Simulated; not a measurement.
# SO₂ with TeH₂: structure and interaction energy, part 2 of 4

Gaussian basis. Earlier steps stand in the parts before.

**5. r2SCAN-D4/def2-TZVPPD**

The inputs:

ab/in.yaml

```yaml
crystal:
  periodic: [false, false, false]
  atoms:
    - {symbol: O, position_ang: [-0.832843, 0.186846, -2.133037]}
    - {symbol: S, position_ang: [0.012695, 1.039514, -1.346506]}
    - {symbol: O, position_ang: [1.408287, 0.713264, -1.266792]}
    - {symbol: Te, position_ang: [-0.873663, -0.282956, 1.697592]}
    - {symbol: H, position_ang: [-0.394391, -1.608635, 0.829849]}
    - {symbol: H, position_ang: [0.680016, -0.048130, 2.218996]}
basis:
  gaussian: {orbitals: "def2-TZVPPD.json"}
hamiltonian: {xc: r2scan, dispersion: d4}
```

a/in.yaml

```yaml
crystal:
  periodic: [false, false, false]
  atoms:
    - {symbol: O, position_ang: [-0.832843, 0.186846, -2.133037]}
    - {symbol: S, position_ang: [0.012695, 1.039514, -1.346506]}
    - {symbol: O, position_ang: [1.408287, 0.713264, -1.266792]}
basis:
  gaussian:
    orbitals: "def2-TZVPPD.json"
    ghost_atoms:
      - {symbol: Te, position_ang: [-0.873663, -0.282956, 1.697592]}
      - {symbol: H, position_ang: [-0.394391, -1.608635, 0.829849]}
      - {symbol: H, position_ang: [0.680016, -0.048130, 2.218996]}
hamiltonian: {xc: r2scan, dispersion: d4}
```

b/in.yaml

```yaml
crystal:
  periodic: [false, false, false]
  atoms:
    - {symbol: Te, position_ang: [-0.873663, -0.282956, 1.697592]}
    - {symbol: H, position_ang: [-0.394391, -1.608635, 0.829849]}
    - {symbol: H, position_ang: [0.680016, -0.048130, 2.218996]}
basis:
  gaussian:
    orbitals: "def2-TZVPPD.json"
    ghost_atoms:
      - {symbol: O, position_ang: [-0.832843, 0.186846, -2.133037]}
      - {symbol: S, position_ang: [0.012695, 1.039514, -1.346506]}
      - {symbol: O, position_ang: [1.408287, 0.713264, -1.266792]}
hamiltonian: {xc: r2scan, dispersion: d4}
```

Each run has its own folder and the same command.

On the command line:

```bash
> dft run in.yaml --threads 4 --pin off --events-out ev --progress --plain --max-ram 9574MiB
```

Log of ab (excerpt; [...] marks lines left out):

```text
Functional definition: r2SCAN
  name "r2SCAN"
  cite "Furness, Kaplan, Ning, Perdew & Sun, J. Phys. Chem. Lett. 11, 8208 (2020) doi:10.1021/acs.jpclett.0c02405"
  cite "Furness, Kaplan, Ning, Perdew & Sun, J. Phys. Chem. Lett. 11, 9248 (2020) doi:10.1021/acs.jpclett.0c03077"
  parent r2scan
[...]
1253 factors; their error is unknown
[...]
mean field -22257.21906117 eV, -817.9377140131 hartree, gradient 6.3e-5 eV, S^2 0.000000; 0 other end points of the search recorded, 0 dependent functions left out
reference -22257.21908072 eV, -817.9377147317 hartree; 29, 29 occupied and 195, 195 virtual orbitals, 1253 factors
Total energy: -22257.25386838 eV, -817.9389931544 hartree
```

Log of a (excerpt; [...] marks lines left out):

```text
[... 5 set-up lines as earlier in the session ...]
[...]
1120 factors; their error is unknown
[...]
mean field -14928.65816711 eV, -548.6180686335 hartree, gradient 1.2e-5 eV, S^2 0.000000; 0 other end points of the search recorded, 0 dependent functions left out
reference -14928.65818415 eV, -548.6180692596 hartree; 16, 16 occupied and 208, 208 virtual orbitals, 1120 factors
Total energy: -14928.66764783 eV, -548.6184170433 hartree
```

b printed (excerpt; [...] marks lines left out):

```text
[... 5 set-up lines as earlier in the session ...]
[...]
1246 factors; their error is unknown
[...]
mean field -7328.40203789 eV, -269.3138075232 hartree, gradient 2.3e-5 eV, S^2 0.000000; 0 other end points of the search recorded, 0 dependent functions left out
reference -7328.40205374 eV, -269.3138081055 hartree; 13, 13 occupied and 211, 211 virtual orbitals, 1246 factors
Total energy: -7328.40705942 eV, -269.3139920609 hartree
```

They took 2.4 s (ab), 1.5 s (a), 1.4 s (b) on 4 threads of Intel Xeon Platinum 8488C, shared host.

Interaction energy, ab − a − b: -4.13 kcal/mol.

**6. PBE0-D4/def2-TZVPPD**

Changes to ab/in.yaml since step 5:

```diff
@@ -11,2 +11,3 @@
   gaussian: {orbitals: "def2-TZVPPD.json"}
-hamiltonian: {xc: r2scan, dispersion: d4}
+hamiltonian: {xc: pbe0, dispersion: d4}
+output: {orbitals: {seedname: orbitals}}
```

Changes to a/in.yaml since step 5:

```diff
@@ -13,2 +13,2 @@
       - {symbol: H, position_ang: [0.680016, -0.048130, 2.218996]}
-hamiltonian: {xc: r2scan, dispersion: d4}
+hamiltonian: {xc: pbe0, dispersion: d4}
```

Changes to b/in.yaml since step 5:

```diff
@@ -13,2 +13,2 @@
       - {symbol: O, position_ang: [1.408287, 0.713264, -1.266792]}
-hamiltonian: {xc: r2scan, dispersion: d4}
+hamiltonian: {xc: pbe0, dispersion: d4}
```

One command serves all of them, each in its own folder.

On the command line:

```bash
> dft run in.yaml --threads 4 --pin off --events-out ev --progress --plain --max-ram 9574MiB
```

Output in ab (excerpt; [...] marks lines left out):

```text
[... 5 set-up lines as earlier in the session ...]
[...]
1319 factors; their error is unknown
[...]
mean field -22249.05984196 eV, -817.6378682375 hartree, gradient 8.2e-5 eV, S^2 0.000000; 0 other end points of the search recorded, 0 dependent functions left out
reference -22249.05988520 eV, -817.6378698267 hartree; 29, 29 occupied and 195, 195 virtual orbitals, 1319 factors
Total energy: -22249.18411132 eV, -817.6424350523 hartree
```

Log of a (excerpt; [...] marks lines left out):

```text
[... 5 set-up lines as earlier in the session ...]
[...]
1158 factors; their error is unknown
[...]
mean field -14923.11458599 eV, -548.4143457848 hartree, gradient 2.9e-5 eV, S^2 0.000000; 0 other end points of the search recorded, 0 dependent functions left out
reference -14923.11462152 eV, -548.4143470904 hartree; 16, 16 occupied and 208, 208 virtual orbitals, 1158 factors
Total energy: -14923.15041831 eV, -548.4156625981 hartree
```

b printed (excerpt; [...] marks lines left out):

```text
[... 5 set-up lines as earlier in the session ...]
[...]
1274 factors; their error is unknown
[...]
mean field -7325.83369677 eV, -269.2194227277 hartree, gradient 2.0e-5 eV, S^2 0.000000; 0 other end points of the search recorded, 0 dependent functions left out
reference -7325.83373316 eV, -269.2194240654 hartree; 13, 13 occupied and 211, 211 virtual orbitals, 1274 factors
Total energy: -7325.85334642 eV, -269.2201448393 hartree
```

Wall times: 2.1 s (ab), 1.2 s (a), 1.2 s (b) on 4 threads of Intel Xeon Platinum 8488C, shared host; peak memory 0.56 GiB.

E(ab) − E(a) − E(b) = -4.16 kcal/mol.

Fields of ab:

Orbitals, density, ELF and potential are computed afterwards from the orbital file.

Frontier orbitals at PBE0-D4/def2-TZVPPD, with the share of their density that lies nearest to each atom:

```csv
orbital,energy (eV),lies on
HOMO,-7.11,"Te4 69 %; H5, H6 about 9 % each; S2 6 %"
LUMO,-2.91,"S2 53 %; O1, O3 about 20 % each"
```

ELF in a plane through or near 2 of the atoms.

Ten even steps from ' ' (0.00) to '@' (1.00):
```
                                                        
                                                        
                                                        
              ..::----::..          ......              
            ..--++****++--        ::##%%%%##==          
          ..::++######**==      ..**@@@@@@@@%%--        
          ..--**######**==      --##@@@@@@@@@@==..      
          ..--**######++--    ..==##@@@@@@@@%%==..      
          ::==++--::++++==    --++++##@@@@%%##--::..    
          ::==--..--::++++..::++++--::::--++**++==--..  
        ..--++++==::==++==..--**==::----::==******++..  
      ..::++########**==::  --**==::++==::++##%%%%**::  
      ..--##%%::..##**--    ::++++--::::--**%%%%%%##::  
      ..--**%%####%%**--    ..--========++##%%%%##++..  
        ::++##%%%%%%++::      ::::--====++######**--    
          ::==++++++::..          ....::--==++==::..    
            ........                    ......          
                                                        
                                                        
                                                        
```
The map spans 9.3 Å across and 7.7 Å up, centred on the molecule. Atoms in the plane (x, y in Å): O1 (-2.0, -1.1), H6 (2.1, 1.0).

log10 of the density (e/Å³) in the same plane.

Ten even steps from ' ' (-4.0) to '@' (1.1):
```
                                                        
            ......::......                              
          ..::::::--::::::....    ..........            
        ..::--==========--::::..::::::::::::::..        
      ..::--==++++**++++==----::----======----::....    
    ..::--==++**######**++==----====++++++++==--::::..  
    ..::--==++####%%####**========++********++==--::..  
    ::----++**##%%%%%%##**++==++++**####%%**++==----::..
    ::--==++**##%%%%%%##**++++++****######****++==--::..
  ..::--==++**##%%@@####**++++****##%%%%####**++==--::::
  ..::--==**####%%%%####**++++**####@@@@%%##**++====--::
  ..--==++**##%%%%%%##****++++**##%%@@@@%%##**++++==--::
  ..--==++##%%@@@@%%##**++++++**####%%%%####**++====--::
  ..::--==**##@@@@%%**++======++****####****++++==--::::
  ..::--==**########**++==--==++++++******++++====--::..
    ..::--==++****++====------========++======----::....
      ..::----======--::::..::::--------------::::....  
        ....::::::::::....  ........::::::::::....      
            ........              ..............        
                                                        
```
The map spans 9.3 Å across and 7.7 Å up, centred on the molecule. Atoms in the plane (x, y in Å): O1 (-2.0, -1.1), H6 (2.1, 1.0).

On the surface of density 0.002 e/bohr³ the electrostatic potential runs from -1.09 V near O1 to 1.58 V near Te4.

**7. B3LYP-D4/def2-TZVPPD**

Changes to ab/in.yaml since step 6:

```diff
@@ -11,3 +11,2 @@
   gaussian: {orbitals: "def2-TZVPPD.json"}
-hamiltonian: {xc: pbe0, dispersion: d4}
-output: {orbitals: {seedname: orbitals}}
+hamiltonian: {xc: {name: B3LYP}, dispersion: d4}
```

Changes to a/in.yaml since step 6:

```diff
@@ -13,2 +13,2 @@
       - {symbol: H, position_ang: [0.680016, -0.048130, 2.218996]}
-hamiltonian: {xc: pbe0, dispersion: d4}
+hamiltonian: {xc: {name: B3LYP}, dispersion: d4}
```

Changes to b/in.yaml since step 6:

```diff
@@ -13,2 +13,2 @@
       - {symbol: O, position_ang: [1.408287, 0.713264, -1.266792]}
-hamiltonian: {xc: pbe0, dispersion: d4}
+hamiltonian: {xc: {name: B3LYP}, dispersion: d4}
```

One command serves all of them, each in its own folder.

On the command line:

```bash
> dft run in.yaml --threads 4 --pin off --events-out ev --progress --plain --max-ram 9574MiB
```

Output in ab (excerpt; [...] marks lines left out):

```text
Functional definition: B3LYP
  name "B3LYP"
  cite "Stephens, Devlin, Chabalowski & Frisch, J. Phys. Chem. 98, 11623 (1994) doi:10.1021/j100096a001"
  cite "Becke, Phys. Rev. A 38, 3098 (1988) doi:10.1103/PhysRevA.38.3098"
  cite "Lee, Yang & Parr, Phys. Rev. B 37, 785 (1988) doi:10.1103/PhysRevB.37.785"
  cite "Vosko, Wilk & Nusair, Can. J. Phys. 58, 1200 (1980) doi:10.1139/p80-159"
[...]
1307 factors; their error is unknown
[...]
mean field -22259.84739822 eV, -818.0343036181 hartree, gradient 4.4e-5 eV, S^2 0.000000; 0 other end points of the search recorded, 0 dependent functions left out
reference -22259.84768660 eV, -818.0343142157 hartree; 29, 29 occupied and 195, 195 virtual orbitals, 1307 factors
Total energy: -22260.08135783 eV, -818.0429014751 hartree
```

Output in a (excerpt; [...] marks lines left out):

```text
[... 6 set-up lines as earlier in the session ...]
[...]
1146 factors; their error is unknown
[...]
mean field -14931.59291443 eV, -548.7259186082 hartree, gradient 3.6e-5 eV, S^2 0.000000; 0 other end points of the search recorded, 0 dependent functions left out
reference -14931.59314576 eV, -548.7259271093 hartree; 16, 16 occupied and 208, 208 virtual orbitals, 1146 factors
Total energy: -14931.66496767 eV, -548.7285665158 hartree
```

Log of b (excerpt; [...] marks lines left out):

```text
[... 6 set-up lines as earlier in the session ...]
[...]
1274 factors; their error is unknown
[...]
mean field -7328.20469109 eV, -269.3065551621 hartree, gradient 4.8e-5 eV, S^2 0.000000; 0 other end points of the search recorded, 0 dependent functions left out
reference -7328.20493110 eV, -269.3065639821 hartree; 13, 13 occupied and 211, 211 virtual orbitals, 1274 factors
Total energy: -7328.24448069 eV, -269.3080174028 hartree
```

They took 2 s (ab), 1.4 s (a), 1.3 s (b) on 4 threads of Intel Xeon Platinum 8488C, shared host.

Interaction energy, ab − a − b: -3.96 kcal/mol.

**8. wB97X-V/def2-TZVPPD**

The same edit goes into each in.yaml of step 7 (ab, a, b):

```diff
-hamiltonian: {xc: {name: B3LYP}, dispersion: d4}
+hamiltonian: {xc: {name: wB97X-V}}
```

One command serves all of them, each in its own folder.

On the command line:

```bash
> dft run in.yaml --threads 4 --pin off --events-out ev --progress --plain --max-ram 9574MiB
```

Log of ab (excerpt; [...] marks lines left out):

```text
Functional definition: wB97X-V
  name "wB97X-V"
  cite "Mardirossian & Head-Gordon, Phys. Chem. Chem. Phys. 16, 9904 (2014) doi:10.1039/C3CP54374A"
  cite "Becke, J. Chem. Phys. 107, 8554 (1997) doi:10.1063/1.475007"
  cite "Vydrov & Van Voorhis, J. Chem. Phys. 133, 244103 (2010) doi:10.1063/1.3521275"
[...]
      + integral(e_c_pw_opposite_spin*poly(b97_u_opposite, cos0, cos1)) + vv10(b, c)
1299 factors; their error is unknown
324 factors; integrals over basis functions are off by at most 3.9e-5 eV
[...]
mean field -22253.28081542 eV, -817.7929861510 hartree, gradient 5.4e-5 eV, S^2 0.000000; 0 other end points of the search recorded, 0 dependent functions left out
reference -22253.28081266 eV, -817.7929860497 hartree; 29, 29 occupied and 195, 195 virtual orbitals, 1299 factors
Total energy: -22253.28081266 eV, -817.7929860497 hartree
```

Log of a (excerpt; [...] marks lines left out):

```text
[... 5 set-up lines as earlier in the session ...]
[...]
      + integral(e_c_pw_opposite_spin*poly(b97_u_opposite, cos0, cos1)) + vv10(b, c)
1141 factors; their error is unknown
288 factors; integrals over basis functions are off by at most 3.5e-5 eV
[...]
mean field -14928.02084614 eV, -548.5946475198 hartree, gradient 1.7e-5 eV, S^2 0.000000; 0 other end points of the search recorded, 0 dependent functions left out
reference -14928.02084385 eV, -548.5946474355 hartree; 16, 16 occupied and 208, 208 virtual orbitals, 1141 factors
Total energy: -14928.02084385 eV, -548.5946474355 hartree
```

Output in b (excerpt; [...] marks lines left out):

```text
[... 5 set-up lines as earlier in the session ...]
[...]
      + integral(e_c_pw_opposite_spin*poly(b97_u_opposite, cos0, cos1)) + vv10(b, c)
1271 factors; their error is unknown
321 factors; integrals over basis functions are off by at most 3.0e-5 eV
[...]
mean field -7325.16343106 eV, -269.1947909173 hartree, gradient 6.9e-6 eV, S^2 0.000000; 0 other end points of the search recorded, 0 dependent functions left out
reference -7325.16342884 eV, -269.1947908358 hartree; 13, 13 occupied and 211, 211 virtual orbitals, 1271 factors
Total energy: -7325.16342884 eV, -269.1947908358 hartree
```

They took 4.4 s (ab), 3.1 s (a), 3 s (b) on 4 threads of Intel Xeon Platinum 8488C, shared host; peak memory 0.6 GiB.

E(ab) − E(a) − E(b) = -2.23 kcal/mol.

**9. wB97M-V/def2-TZVPPD**

The same edit goes into each in.yaml of step 8 (ab, a, b):

```diff
-hamiltonian: {xc: {name: wB97X-V}}
+hamiltonian: {xc: {name: wB97M-V}}
```

The same command starts each run, in its folder.

On the command line:

```bash
> dft run in.yaml --threads 4 --pin off --events-out ev --progress --plain --max-ram 9574MiB
```

Log of ab (excerpt; [...] marks lines left out):

```text
Functional definition: wB97M-V
  name "wB97M-V"
  cite "Mardirossian & Head-Gordon, J. Chem. Phys. 144, 214110 (2016) doi:10.1063/1.4952647"
[... 2 set-up lines as earlier in the session ...]
  # Of w^i u^j: cxij and so on, Table III.
[...]
  gx(w, u) = 1 - cx + cx01*u + cx10*w
[...]
      + integral(e_c_pw_mod_opposite_spin*gos(b97_w_opposite, b97_u_opposite)) + vv10(b, c)
1278 factors; their error is unknown
324 factors; integrals over basis functions are off by at most 3.9e-5 eV
[...]
mean field -22254.42230383 eV, -817.8349350765 hartree, gradient 5.7e-5 eV, S^2 0.000000; 0 other end points of the search recorded, 0 dependent functions left out
reference -22254.42237772 eV, -817.8349377920 hartree; 29, 29 occupied and 195, 195 virtual orbitals, 1278 factors
Total energy: -22254.42237772 eV, -817.8349377920 hartree
```

a printed (excerpt; [...] marks lines left out):

```text
[... 5 set-up lines as earlier in the session ...]
  # Of w^i u^j: cxij and so on, Table III.
[...]
  gx(w, u) = 1 - cx + cx01*u + cx10*w
[...]
      + integral(e_c_pw_mod_opposite_spin*gos(b97_w_opposite, b97_u_opposite)) + vv10(b, c)
1120 factors; their error is unknown
288 factors; integrals over basis functions are off by at most 3.5e-5 eV
[...]
mean field -14929.74914060 eV, -548.6581611696 hartree, gradient 2.1e-5 eV, S^2 0.000000; 0 other end points of the search recorded, 0 dependent functions left out
reference -14929.74919927 eV, -548.6581633256 hartree; 16, 16 occupied and 208, 208 virtual orbitals, 1120 factors
Total energy: -14929.74919927 eV, -548.6581633256 hartree
```

b printed (excerpt; [...] marks lines left out):

```text
[... 5 set-up lines as earlier in the session ...]
  # Of w^i u^j: cxij and so on, Table III.
[...]
  gx(w, u) = 1 - cx + cx01*u + cx10*w
[...]
      + integral(e_c_pw_mod_opposite_spin*gos(b97_w_opposite, b97_u_opposite)) + vv10(b, c)
1271 factors; their error is unknown
321 factors; integrals over basis functions are off by at most 3.0e-5 eV
[...]
mean field -7324.57321082 eV, -269.1731007236 hartree, gradient 3.5e-5 eV, S^2 0.000000; 0 other end points of the search recorded, 0 dependent functions left out
reference -7324.57327435 eV, -269.1731030583 hartree; 13, 13 occupied and 211, 211 virtual orbitals, 1271 factors
Total energy: -7324.57327435 eV, -269.1731030583 hartree
```

They took 5.5 s (ab), 3.2 s (a), 3.1 s (b) on 4 threads of Intel Xeon Platinum 8488C, shared host; peak memory 0.62 GiB.

E(ab) − E(a) − E(b) = -2.30 kcal/mol.

**10. B2PLYP/def2-TZVPPD**

Each input of step 9 (ab, a, b) changes in the same lines:

```diff
-hamiltonian: {xc: {name: wB97M-V}}
+hamiltonian: {xc: {name: B2PLYP}}
```

Each run has its own folder and the same command.

On the command line:

```bash
> dft run in.yaml --threads 4 --pin off --events-out ev --progress --plain --max-ram 9574MiB
```

Output in ab (excerpt; [...] marks lines left out):

```text
Functional definition: B2PLYP
  name "B2PLYP"
  cite "Grimme, J. Chem. Phys. 124, 034108 (2006) doi:10.1063/1.2148954"
[... 2 set-up lines as earlier in the session ...]
[...]
1509 factors; integrals over basis functions are off by at most 7.6e-4 eV
[...]
mean field -22236.09475421 eV, -817.1614100510 hartree, gradient 5.0e-6 eV, S^2 0.000000; 0 other end points of the search recorded, 0 dependent functions left out
11 core orbitals not correlated: weight in the atoms' cores, before any rotation towards them, 1.000 or more for the frozen orbitals, at most 0.000 for the correlated occupied ones
reference -22236.09493588 eV, -817.1614167272 hartree; 18, 18 occupied and 195, 195 virtual orbitals, 1509 factors
second order -37.70430240 eV of doubles, -0.00000000 eV of singles
Total energy: -22246.27509753 eV, -817.5355307674 hartree
```

Log of a (excerpt; [...] marks lines left out):

```text
[... 5 set-up lines as earlier in the session ...]
[...]
1339 factors; integrals over basis functions are off by at most 7.6e-4 eV
[...]
mean field -14919.44637629 eV, -548.2795415648 hartree, gradient 1.4e-6 eV, S^2 0.000000; 0 other end points of the search recorded, 0 dependent functions left out
7 core orbitals not correlated: weight in the atoms' cores, before any rotation towards them, 1.000 or more for the frozen orbitals, at most 0.000 for the correlated occupied ones
reference -14919.44652007 eV, -548.2795468486 hartree; 9, 9 occupied and 208, 208 virtual orbitals, 1339 factors
second order -22.36723778 eV of doubles, -0.00000000 eV of singles
Total energy: -14925.48567427 eV, -548.5014816720 hartree
```

b printed (excerpt; [...] marks lines left out):

```text
[... 5 set-up lines as earlier in the session ...]
[...]
1520 factors; integrals over basis functions are off by at most 7.6e-4 eV
[...]
mean field -7316.64571433 eV, -268.8817706010 hartree, gradient 2.8e-6 eV, S^2 0.000000; 0 other end points of the search recorded, 0 dependent functions left out
4 core orbitals not correlated: weight in the atoms' cores, before any rotation towards them, 1.000 or more for the frozen orbitals, at most 0.000 for the correlated occupied ones
reference -7316.64586250 eV, -268.8817760460 hartree; 9, 9 occupied and 211, 211 virtual orbitals, 1520 factors
second order -15.19548364 eV of doubles, -0.00000000 eV of singles
Total energy: -7320.74864308 eV, -269.0325504515 hartree
```

Wall times: 3.8 s (ab), 2.7 s (a), 2.5 s (b) on 4 threads of Intel Xeon Platinum 8488C, shared host; peak memory 0.62 GiB.

E(ab) − E(a) − E(b) = -0.94 kcal/mol.

**11. BLYP-D4/def2-TZVPPD**

The same edit goes into each in.yaml of step 10 (ab, a, b):

```diff
-hamiltonian: {xc: {name: B2PLYP}}
+hamiltonian: {xc: {name: BLYP}, dispersion: d4}
```

The same command starts each run, in its folder.

On the command line:

```bash
> dft run in.yaml --threads 4 --pin off --events-out ev --progress --plain --max-ram 9574MiB
```

ab printed (excerpt; [...] marks lines left out):

```text
Functional definition: BLYP
  name "BLYP"
[... 2 set-up lines as earlier in the session ...]
[...]
1253 factors; their error is unknown
[...]
mean field -22255.36787605 eV, -817.8696842145 hartree, gradient 3.5e-5 eV, S^2 0.000000; 0 other end points of the search recorded, 0 dependent functions left out
reference -22255.36825933 eV, -817.8696983001 hartree; 29, 29 occupied and 195, 195 virtual orbitals, 1253 factors
Total energy: -22255.67464123 eV, -817.8809576270 hartree
```

Output in a (excerpt; [...] marks lines left out):

```text
[... 4 set-up lines as earlier in the session ...]
[...]
1120 factors; their error is unknown
[...]
mean field -14931.19282789 eV, -548.7112156988 hartree, gradient 2.3e-5 eV, S^2 0.000000; 0 other end points of the search recorded, 0 dependent functions left out
reference -14931.19313731 eV, -548.7112270699 hartree; 16, 16 occupied and 208, 208 virtual orbitals, 1120 factors
Total energy: -14931.29496147 eV, -548.7149690386 hartree
```

Log of b (excerpt; [...] marks lines left out):

```text
[... 4 set-up lines as earlier in the session ...]
[...]
1246 factors; their error is unknown
[...]
mean field -7324.13160473 eV, -269.1568719991 hartree, gradient 4.9e-5 eV, S^2 0.000000; 0 other end points of the search recorded, 0 dependent functions left out
reference -7324.13193340 eV, -269.1568840774 hartree; 13, 13 occupied and 211, 211 virtual orbitals, 1246 factors
Total energy: -7324.18723110 eV, -269.1589162305 hartree
```

Times: 1.6 s (ab), 1.1 s (a), 1.1 s (b) on 4 threads of Intel Xeon Platinum 8488C, shared host.

Interaction energy, ab − a − b: -4.44 kcal/mol.

(Continued in part 3 of 4.)
